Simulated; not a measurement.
**Se: from a guess to a relaxed structure**

Where does this trial cell of Se go when cell and atoms are let free?

Method: DFT PBE, scalar-relativistic, plane waves, PAW.

## Step 1: The starting structure

It takes space group P4_32_12 (No. 96, tetragonal). The conventional cell has a = 6.448 Å, b = 6.448 Å, c = 3.467 Å, α = 90.00°, β = 90.00°, γ = 90.00°. Around Se (site symmetry 2) lie 6 Se at 2.33 to 2.49 Å. Se (site symmetry 2) is surrounded by 4 Se at 2.33 to 2.43 Å.

Coordinates:

```xyz
8
Lattice="6.4484 0.0000 0.0000 0.0000 6.4484 0.0000 0.0000 0.0000 3.4671" Properties=species:S:1:pos:R:3 pbc="T T T"
Se    0.6312    0.6312    1.7336
Se    4.6162    4.6162    1.7336
Se    1.8322    1.8322    0.0000
Se    1.3920    5.0564    2.6003
Se    2.5931    3.8554    0.8668
Se    5.8173    5.8173    0.0000
Se    5.0564    1.3920    0.8668
Se    3.8554    2.5931    2.6003
```

The cell is invented: 4-, 6-connected net of one element (P4_32_12, No. 96). Its size is a rough estimate.

## Step 2: The guess as it stands, on a coarse mesh

Input file input.yaml:

```yaml
crystal:
  lattice:
    - [6.44841749, 0.0, 0.0]
    - [0.0, 6.44841749, 0.0]
    - [0.0, 0.0, 3.4671262]
  atoms:
    - { symbol: Se, position: [0.09787738, 0.09787738, 0.5] }
    - { symbol: Se, position: [0.71586782, 0.71586782, 0.5] }
    - { symbol: Se, position: [0.28413218, 0.28413218, 0.0] }
    - { symbol: Se, position: [0.21586782, 0.78413218, 0.75] }
    - { symbol: Se, position: [0.40212262, 0.59787738, 0.25] }
    - { symbol: Se, position: [0.90212262, 0.90212262, 0.0] }
    - { symbol: Se, position: [0.78413218, 0.21586782, 0.25] }
    - { symbol: Se, position: [0.59787738, 0.40212262, 0.75] }
basis:
  ecutwfc: 420
kpoints:
  mp_grid: { grid: [4, 4, 6] }
hamiltonian:
  xc: pbe
scf:
  occupations: { method: gaussian, width: 0.1 }
  lower_state_search: "off"
output:
  forces: true
  stress: true
  eigenvalues: true
```

Started as:

```console
dft run input.yaml --threads 1 --pin off --max-ram 2560MiB --backend cpu --events-out ev --progress --plain --runs-dir out
```

Standard output (excerpt; [...] marks lines left out):

```text
[...]
SCF converged after 6 iterations
Free energy (F): -43740.556895 eV
[...]
E sigma→0 (E₀):  -43740.551988 eV
Entropy (-TS):   -0.009815 eV (-1.227 meV/atom)
Fermi energy:    14.213417 eV
[...]
--- Forces (eV/Å), atoms counted from 1 ---
  atom   1  Se     0.76176285     0.76176285     0.00000000
  atom   2  Se     1.59585119     1.59585119     0.00000000
  atom   3  Se    -1.59585119    -1.59585119    -0.00000000
  atom   4  Se     1.59585119    -1.59585119    -0.00000000
  atom   5  Se    -0.76176285     0.76176285     0.00000000
  atom   6  Se    -0.76176285    -0.76176285    -0.00000000
  atom   7  Se    -1.59585119     1.59585119     0.00000000
  atom   8  Se     0.76176285    -0.76176285    -0.00000000
[...]
--- Stress (GPa, compression-positive) ---
       55.125557       0.000000       0.000000
        0.000000      55.125557       0.000000
        0.000000       0.000000      55.712534
  P = ⅓ Tr σ = 55.3212 GPa (553.212 kbar)
--- Band table (eV; the first three rows and the last of 24) ---
[...]
```

Wall time 26 s (1 thread of Arm Neoverse V1, shared host); peak memory 0.45 GiB.

From the probe: pressure 55.3 GPa, largest force 2.26 eV/Å, gap on this mesh none (metal). A guess like this is first relaxed loosely on the coarse mesh.

## Step 3: Coarse relaxation

input.yaml: that of step 2 with these lines changed.

```diff
@@ -27 +27,6 @@
   eigenvalues: true
+relax:
+  adjacent_minimum: "off"
+  f_tol: 0.04
+  max_steps: 70
+  cell: { stress_tol: 0.4 }
```

Started as:

```console
dft run input.yaml --threads 1 --pin off --max-ram 2560MiB --backend cpu --events-out ev --progress --plain --runs-dir out
```

Standard output:

```text
Warning: RAYON_NUM_THREADS=1 ignored (pool sized by the plan → 1); use --threads N
Engine: dft, aarch64-unknown-linux-gnu
Pseudopotentials: kind: paw
Pseudopotential: Se, paw, valence charge 16, recommended cutoff 420 eV (normal), Se.paw
Functional definition: PBE
  parameter kappa = 0.804
  parameter beta = 0.06672455060314922
  exchange = pbe_x(kappa = kappa, mu = beta*pi^2/3)
  correlation = pbe_c(beta = beta)
Crystal: 8 atoms, lattice volume = 144.170 Å³
Basis set: ecut = 420 eV, 2799 PW (Γ), exchange–correlation on 90×90×48 points (8 copies of the dense FFT grid, shifted against one another)
Bands: 77, of which v1, the nominal top of the filled ones, is band 64 counted from 1 (63 counted from 0)
Symmetry: 8 space group operations
Space group: P43212 (ITA 96), of the structure as read, at distance tolerance 5.2e-5 Å
k-points: 24 of 96
Non-local potential: Se, projectors of the file, l = 0: 2, l = 1: 2, l = 2: 3, l = 3: 1
PAW form: soft (Blöchl's): semilocal exchange-correlation on the pseudo side does not see the compensation charge
PAW one-centre angular grid: Se, 590 points (default); XC on 64 Gauss nodes
Initial density: superposition of atomic densities (neutral atoms: chi_scale 0, normalization atom), corrected by the library's trained network
Initial wavefunctions: pseudopotential atomic-orbital guess
Functional: x = pbe(κ = 0.804, μ = 0.2195149727645171), c = pbe(β = 0.06672455060314922)
SCF iter   1: F=—  HF=-43740.556456 eV  |F-HF|=—  |Δ(HF+E_count)|=         —  Δρ=3.81e-3  dr2=1.74e-2  ethr=1.77e-3  ⟨swp⟩=6.0  Hψ=6790  notcnv=0  defer=19
preconditioner: auto → LDOS  [metal: Δε(μ)=0.043 eV  Ē_g=12.045 eV  σ=0.100 eV  W_gap=0.24  n_scr=46 (ndim 8)  ℏωp=21.4 eV  f_vac=0.094  D(μ)=1.95/eV (n_scr^D=8)  β→1.0]
SCF iter   2: F=—  HF=-43740.562974 eV  |F-HF|=—  |Δ(HF+E_count)|=   6.52e-3  Δρ=2.38e-3  dr2=1.75e-2  ethr=1.36e-5  ⟨swp⟩=2.0  Hψ=3855  notcnv=0  defer=126
SCF iter   3: F=—  HF=-43740.557258 eV  |F-HF|=—  |Δ(HF+E_count)|=   5.72e-3  Δρ=5.95e-4  dr2=8.79e-4  ethr=1.36e-5  ⟨swp⟩=3.0  Hψ=3376  notcnv=0  defer=126
SCF iter   4: F=—  HF=-43740.556999 eV  |F-HF|=—  |Δ(HF+E_count)|=   2.59e-4  Δρ=7.06e-5  dr2=6.12e-6  ethr=6.87e-7  ⟨swp⟩=2.0  Hψ=2238  notcnv=0  defer=126
SCF iter   5: F=—  HF=-43740.556895 eV  |F-HF|=—  |Δ(HF+E_count)|=   1.04e-4  Δρ=1.77e-5  dr2=5.21e-7  ethr=4.78e-9  ⟨swp⟩=2.0  Hψ=3263  notcnv=0  defer=126
SCF iter   6: F=-43740.556895 eV  HF=-43740.556895 eV  |F-HF|=4.08e-8  |Δ(HF+E_count)|=   2.63e-7  Δρ=5.00e-6  dr2=2.98e-8  ethr=7.81e-11  ⟨swp⟩=10.5  Hψ=10149  notcnv=0
SCF 1 converged in 6 iterations: F = -43740.556895 eV  dr2 = 2.98e-8
relax step   1: F+E_penalty+E_count = -43740.55689550 eV  Δ(F+E_penalty+E_count) = +0.000e0 eV  max|allowed force component| = 1.596e0 eV/Å  Δτ_max = 0.0000 Å  P = +55.321 GPa  Ω = 144.170 Å³  (6 SCF iters, dr2 threshold 1.00e-7 eV, accepted)
[... from here on, the SCF cycles and remarks between the steps are left out ...]
relax step   2: F+E_penalty+E_count = -43746.00681810 eV  Δ(F+E_penalty+E_count) = -5.450e0 eV  max|allowed force component| = 7.818e-1 eV/Å  Δτ_max = 0.0279 Å  P = +28.444 GPa  Ω = 164.953 Å³  energy of the carried Pulay correction = -2.390e-3 eV  (6 SCF iters, dr2 threshold 8.00e-7 eV, accepted)
relax step   3: F+E_penalty+E_count = -43748.74916074 eV  Δ(F+E_penalty+E_count) = -2.742e0 eV  max|allowed force component| = 3.512e-1 eV/Å  Δτ_max = 0.0271 Å  P = +12.448 GPa  Ω = 186.535 Å³  energy of the carried Pulay correction = -4.557e-3 eV  (6 SCF iters, dr2 threshold 8.00e-7 eV, accepted)
relax step   4: F+E_penalty+E_count = -43749.76816118 eV  Δ(F+E_penalty+E_count) = -1.019e0 eV  max|allowed force component| = 1.346e-1 eV/Å  Δτ_max = 0.0249 Å  P = +2.784 GPa  Ω = 208.343 Å³  energy of the carried Pulay correction = -6.483e-3 eV  (6 SCF iters, dr2 threshold 8.00e-7 eV, accepted)
relax step   5: F+E_penalty+E_count = -43749.85504586 eV  Δ(F+E_penalty+E_count) = -8.688e-2 eV  max|allowed force component| = 9.921e-2 eV/Å  Δτ_max = 0.0090 Å  P = -0.365 GPa  Ω = 218.603 Å³  energy of the carried Pulay correction = -7.311e-3 eV  (5 SCF iters, dr2 threshold 8.00e-7 eV, accepted)
relax step   6: F+E_penalty+E_count = -43749.87358668 eV  Δ(F+E_penalty+E_count) = -1.854e-2 eV  max|allowed force component| = 1.056e-1 eV/Å  Δτ_max = 0.0147 Å  P = -0.039 GPa  Ω = 217.363 Å³  energy of the carried Pulay correction = -7.213e-3 eV  (5 SCF iters, dr2 threshold 8.00e-7 eV, accepted)
relax step   7: F+E_penalty+E_count = -43749.82035662 eV  Δ(F+E_penalty+E_count) = +5.323e-2 eV  max|allowed force component| = 2.714e-1 eV/Å  Δτ_max = 0.1522 Å  P = +4.847 GPa  Ω = 211.223 Å³  energy of the carried Pulay correction = -6.720e-3 eV  (6 SCF iters, dr2 threshold 6.97e-7 eV, rejected (line search))
relax step   8: F+E_penalty+E_count = -43749.93716757 eV  Δ(F+E_penalty+E_count) = -6.358e-2 eV  max|allowed force component| = 1.227e-1 eV/Å  Δτ_max = 0.0629 Å  P = +0.087 GPa  Ω = 217.531 Å³  energy of the carried Pulay correction = -7.226e-3 eV  (7 SCF iters, accepted)
relax step   9: F+E_penalty+E_count = -43750.00206883 eV  Δ(F+E_penalty+E_count) = -6.490e-2 eV  max|allowed force component| = 1.035e-1 eV/Å  Δτ_max = 0.0684 Å  P = +0.888 GPa  Ω = 217.649 Å³  energy of the carried Pulay correction = -7.236e-3 eV  (5 SCF iters, dr2 threshold 8.00e-7 eV, accepted)
relax step  10: F+E_penalty+E_count = -43750.03229034 eV  Δ(F+E_penalty+E_count) = -3.022e-2 eV  max|allowed force component| = 1.644e-1 eV/Å  Δτ_max = 0.1500 Å  P = +2.651 GPa  Ω = 220.832 Å³  energy of the carried Pulay correction = -7.485e-3 eV  (6 SCF iters, dr2 threshold 8.00e-7 eV, accepted)
relax step  11: F+E_penalty+E_count = -43750.09001772 eV  Δ(F+E_penalty+E_count) = -5.773e-2 eV  max|allowed force component| = 4.637e-2 eV/Å  Δτ_max = 0.0335 Å  P = +0.865 GPa  Ω = 224.379 Å³  energy of the carried Pulay correction = -7.757e-3 eV  (5 SCF iters, dr2 threshold 8.00e-7 eV, accepted)
relax step  12: F+E_penalty+E_count = -43750.15554861 eV  Δ(F+E_penalty+E_count) = -6.553e-2 eV  max|allowed force component| = 1.224e-1 eV/Å  Δτ_max = 0.0825 Å  P = +0.134 GPa  Ω = 232.817 Å³  energy of the carried Pulay correction = -8.386e-3 eV  (6 SCF iters, dr2 threshold 8.00e-7 eV, accepted)
relax step  13: F+E_penalty+E_count = -43750.15792223 eV  Δ(F+E_penalty+E_count) = -2.374e-3 eV  max|allowed force component| = 1.543e-1 eV/Å  Δτ_max = 0.1699 Å  P = +0.076 GPa  Ω = 245.160 Å³  energy of the carried Pulay correction = -9.258e-3 eV  (6 SCF iters, dr2 threshold 8.00e-7 eV, accepted)
relax step  14: F+E_penalty+E_count = -43750.13416149 eV  Δ(F+E_penalty+E_count) = +2.376e-2 eV  max|allowed force component| = 1.125e-1 eV/Å  Δτ_max = 0.1265 Å  P = +0.442 GPa  Ω = 235.637 Å³  energy of the carried Pulay correction = -8.590e-3 eV  (6 SCF iters, dr2 threshold 8.00e-7 eV, rejected (line search))
relax step  15: F+E_penalty+E_count = -43750.20191346 eV  Δ(F+E_penalty+E_count) = -4.399e-2 eV  max|allowed force component| = 2.481e-2 eV/Å  Δτ_max = 0.0704 Å  P = -0.298 GPa  Ω = 238.491 Å³  energy of the carried Pulay correction = -8.794e-3 eV  (7 SCF iters, accepted)
relax step  16: F+E_penalty+E_count = -43750.20466888 eV  Δ(F+E_penalty+E_count) = -2.755e-3 eV  max|allowed force component| = 5.930e-3 eV/Å  Δτ_max = 0.0146 Å  P = +0.057 GPa  Ω = 238.027 Å³  energy of the carried Pulay correction = -8.761e-3 eV  (5 SCF iters, dr2 threshold 8.00e-7 eV, accepted)
relax step  17: F+E_penalty+E_count = -43750.42139656 eV  Δ(F+E_penalty+E_count) = -2.167e-1 eV  max|allowed force component| = 4.227e-3 eV/Å  Δτ_max = 0.0000 Å  P = +1.826 GPa  Ω = 238.027 Å³  stress off target by 1.92e0 GPa  SCF on the basis re-selected at this cell (its energy is not comparable with the rows above)  (6 SCF iters)
relax step  18: F+E_penalty+E_count = -43750.55316252 eV  Δ(F+E_penalty+E_count) = -1.318e-1 eV  max|allowed force component| = 2.880e-2 eV/Å  Δτ_max = 0.0619 Å  P = +1.072 GPa  Ω = 254.106 Å³  energy of the carried Pulay correction = -7.558e-4 eV  (5 SCF iters, dr2 threshold 8.00e-7 eV, accepted)
relax step  19: F+E_penalty+E_count = -43750.64693130 eV  Δ(F+E_penalty+E_count) = -9.377e-2 eV  max|allowed force component| = 2.119e-1 eV/Å  Δτ_max = 0.1530 Å  P = +0.514 GPa  Ω = 282.107 Å³  energy of the carried Pulay correction = -2.076e-3 eV  (6 SCF iters, dr2 threshold 8.00e-7 eV, accepted)
relax step  20: F+E_penalty+E_count = -43750.71562881 eV  Δ(F+E_penalty+E_count) = -6.870e-2 eV  max|allowed force component| = 1.473e-1 eV/Å  Δτ_max = 0.0361 Å  P = -0.050 GPa  Ω = 297.711 Å³  energy of the carried Pulay correction = -2.769e-3 eV  (6 SCF iters, dr2 threshold 8.00e-7 eV, accepted)
relax step  21: F+E_penalty+E_count = -43750.72872066 eV  Δ(F+E_penalty+E_count) = -1.309e-2 eV  max|allowed force component| = 1.237e-1 eV/Å  Δτ_max = 0.0493 Å  P = -0.052 GPa  Ω = 303.940 Å³  energy of the carried Pulay correction = -3.052e-3 eV  (6 SCF iters, dr2 threshold 8.00e-7 eV, accepted)
relax step  22: F+E_penalty+E_count = -43750.74547523 eV  Δ(F+E_penalty+E_count) = -1.675e-2 eV  max|allowed force component| = 5.715e-2 eV/Å  Δτ_max = 0.0579 Å  P = +0.080 GPa  Ω = 313.140 Å³  energy of the carried Pulay correction = -3.469e-3 eV  (7 SCF iters, dr2 threshold 8.00e-7 eV, accepted)
relax step  23: F+E_penalty+E_count = -43750.74802058 eV  Δ(F+E_penalty+E_count) = -2.545e-3 eV  max|allowed force component| = 6.002e-3 eV/Å  Δτ_max = 0.0156 Å  P = -0.002 GPa  Ω = 315.734 Å³  energy of the carried Pulay correction = -3.582e-3 eV  (5 SCF iters, dr2 threshold 2.04e-7 eV, accepted)
relax step  24: F+E_penalty+E_count = -43750.76670791 eV  Δ(F+E_penalty+E_count) = -1.869e-2 eV  max|allowed force component| = 6.859e-3 eV/Å  Δτ_max = 0.0000 Å  P = +0.131 GPa  Ω = 315.734 Å³  stress off target by 1.63e-1 GPa  SCF on the basis re-selected at this cell (its energy is not comparable with the rows above)  (7 SCF iters)
basis re-selected at this cell: Δ(F+E_penalty+E_count) = -1.869e-2 eV, ΔP = +0.134 GPa vs the last step (what re-selecting the basis moved, of the pressure what is left beyond the Pulay correction that the steps carried, after the strain that the cell walked since its last selection, with what the two solves' SCF thresholds leave and, on support functions, any second-order correction that the steps lacked; it is no measure of the basis error at this ecutwfc). The dense FFT grid was sized anew with the basis: this SCF ran on 60×60×30 points, the steps before it on 54×54×30, so part of this shift can come from that change (see relax.cell in the input reference). This SCF's stress stands 1.63e-1 GPa from its target on what of the cell is left free (relax.cell.stress_tol is 4.00e-1 GPa) and its largest allowed force component is 6.86e-3 eV/Å (relax.f_tol is 4.00e-2 eV/Å): within both
SCF converged after 7 iterations
Free energy (F): -43750.766708 eV
Harris-Foulkes:  -43750.766708 eV  (|F-HF|=6.46e-9)
Internal energy: -43750.765379 eV  (E = F + TS)
E sigma→0 (E₀):  -43750.766043 eV
Entropy (-TS):   -0.001329 eV (-0.166 meV/atom)
Fermi energy:    2.887321 eV
--- Per-component energies (eV) ---
  E_band       = -3741.047469
  E_kinetic    = 931.804868
  E_local      = -25042.701168  (includes V_loc(G=0)·N_el)
  E_nonlocal   = -4755.060498
  E_hartree    = 12078.838082
  E_xc         = -824.322006
  E_vxc        = -772.187993  (∫ρ·V_xc dr)
  E_paw        = -15296.307779  (= ΣΔE_a)
  E_vpaw       = 1739.429090  (= ΣTr[D̂ρ^β])
  E_aug_tail   = -0.004792  (compensation charges beyond the density's cutoff)
  E_ewald      = -10843.012087
  E_smearing   = -0.001329  (= −TS)
  E_closure    = 0.000000  (closes the sum)
  Σ components = -43750.766708   (vs F -43750.766708, Δ=0.00e0)
--- Forces (eV/Å), atoms counted from 1 ---
  atom   1  Se     0.00523169     0.00523169     0.00000000
  atom   2  Se     0.00685918     0.00685918     0.00000000
  atom   3  Se    -0.00685918    -0.00685918    -0.00000000
  atom   4  Se     0.00685918    -0.00685918    -0.00000000
  atom   5  Se    -0.00523169     0.00523169     0.00000000
  atom   6  Se    -0.00523169    -0.00523169    -0.00000000
  atom   7  Se    -0.00685918     0.00685918     0.00000000
  atom   8  Se     0.00523169    -0.00523169    -0.00000000
  max |Σ_I F_I| component: 6.07e-18 eV/Å
--- Stress (GPa, compression-positive) ---
        0.162851      -0.000000      -0.000000
       -0.000000       0.162851       0.000000
       -0.000000       0.000000       0.068257
  P = ⅓ Tr σ = 0.1313 GPa (1.313 kbar)
--- Band table (eV; the first three rows and the last of 24) ---
  k-point 0: bands = ["-45.0798", "-45.0797", "-45.0797", "-45.0797", "-45.0373", "-45.0372", "-45.0372", "-45.0372", "-45.0334", "-45.0334", "-45.0334", "-45.0334", "-45.0239", "-45.0238", "-45.0238", "-45.0238", "-44.9872", "-44.9872", "-44.9872", "-44.9872", "-44.9660", "-44.9660", "-44.9660", "-44.9660", "-44.8450", "-44.8449", "-44.8449", "-44.8448", "-44.8421", "-44.8421", "-44.8420", "-44.8420", "-44.8356", "-44.8356", "-44.8356", "-44.8356", "-44.8347", "-44.8346", "-44.8346", "-44.8345", "-12.0421", "-11.9058", "-11.9058", "-11.8432", "-7.1958", "-6.9021", "-6.9021", "-6.7949", "-2.3065", "-2.3065", "-2.2744", "-2.2715", "-0.8060", "-0.3868", "-0.3868", "0.3820", "0.7035", "0.9810", "1.6015", "1.6015", "1.7762", "2.1196", "2.1196", "2.2557", "3.2281", "3.6530", "3.6530", "4.0735", "5.9373", "5.9373", "6.2629", "6.2983", "7.0624", "9.4369", "9.4369", "9.6792", "9.9104"]
[... 3 lines left out ...]
--- Relaxed structure (22 steps of the walk, 20 accepted, 2 SCFs on fresh bases) ---
  F+E_penalty+E_count = -43750.76670791 eV   max|allowed force component| = 6.859e-3 eV/Å   (the final SCF, on the basis selected at the relaxed cell)
  cell:  # Å, volume = 315.7340 Å³
    - [8.683907808604625, 3.7895557516713216e-33, 0.0]
    - [3.7895557516713216e-33, 8.683907808604625, 8.052805972301558e-33]
    - [0.0, 4.329759140654401e-33, 4.186883613183203]
  atoms:
    - { symbol: Se, position: [0.14637374969121697, 0.14637374969121694, 0.5] }
    - { symbol: Se, position: [0.7600580289021673, 0.7600580289021673, 0.5] }
    - { symbol: Se, position: [0.2399419710978327, 0.2399419710978327, -2.1342701509395112e-33] }
    - { symbol: Se, position: [0.26005802890216734, 0.7399419710978326, 0.7500000000000001] }
    - { symbol: Se, position: [0.35362625030878303, 0.6463737496912169, 0.25] }
    - { symbol: Se, position: [0.853626250308783, 0.853626250308783, 6.9869356303631856e-34] }
    - { symbol: Se, position: [0.7399419710978326, 0.26005802890216734, 0.25] }
    - { symbol: Se, position: [0.6463737496912169, 0.35362625030878303, 0.7500000000000001] }
```

It took 17 min on 1 thread of Arm Neoverse V1, shared host; peak memory 0.69 GiB.

Relaxation path:

| step | E - E(step 1) (eV/cell) | largest force component (eV/Å) | pressure (GPa) | volume (Å³) |
| --- | --- | --- | --- | --- |
| 1 | 0.0000 | 1.5959 | 55.32 | 144.17 |
| 2 | -5.4499 | 0.7818 | 28.44 | 164.95 |
| 3 | -8.1923 | 0.3512 | 12.45 | 186.54 |
| 4 | -9.2113 | 0.1346 | 2.78 | 208.34 |
| 5 | -9.2982 | 0.0992 | -0.37 | 218.60 |
| 6 | -9.3167 | 0.1056 | -0.04 | 217.36 |
| 7 | -9.2635 | 0.2714 | 4.85 | 211.22 |
| 8 | -9.3803 | 0.1227 | 0.09 | 217.53 |
| 9 | -9.4452 | 0.1035 | 0.89 | 217.65 |
| 10 | -9.4754 | 0.1644 | 2.65 | 220.83 |
| 11 | -9.5331 | 0.0464 | 0.86 | 224.38 |
| 12 | -9.5987 | 0.1224 | 0.13 | 232.82 |
| 13 | -9.6010 | 0.1543 | 0.08 | 245.16 |
| 14 | -9.5773 | 0.1125 | 0.44 | 235.64 |
| 15 | -9.6450 | 0.0248 | -0.30 | 238.49 |
| 16 | -9.6478 | 0.0059 | 0.06 | 238.03 |
| 17 | -9.8645 | 0.0042 | 1.83 | 238.03 |
| 18 | -9.9963 | 0.0288 | 1.07 | 254.11 |
| 19 | -10.0900 | 0.2119 | 0.51 | 282.11 |
| 20 | -10.1587 | 0.1473 | -0.05 | 297.71 |
| 21 | -10.1718 | 0.1237 | -0.05 | 303.94 |
| 22 | -10.1886 | 0.0572 | 0.08 | 313.14 |
| 23 | -10.1911 | 0.0060 | 0.00 | 315.73 |
| 24 | -10.2098 | 0.0069 | 0.13 | 315.73 |

Step 1 is the start. Steps 17, 24 each repeat the geometry before them on a plane-wave basis chosen anew, so the energy can jump there without any move. Steps 7, 14 were tried and not accepted.

|  | before | after | change |
| --- | --- | --- | --- |
| a (Å) | 6.448 | 8.684 | +34.7 % |
| b (Å) | 6.448 | 8.684 | +34.7 % |
| c (Å) | 3.467 | 4.187 | +20.8 % |
| volume (Å³/atom) | 18.02 | 39.47 | +119.0 % |
| shortest distance (Å) | 2.329 | 2.388 | +2.5 % |
| space group (0.01 Å) | P4_32_12 | P4_32_12 | same |

The end holds layers, chains or molecules that no bond joins, and this functional has no dispersion term, so the space between them comes out too large.

Forces and stress were held to the start's 8 operations: a distortion of lower symmetry was not tested.

[end of part 1 of 3]
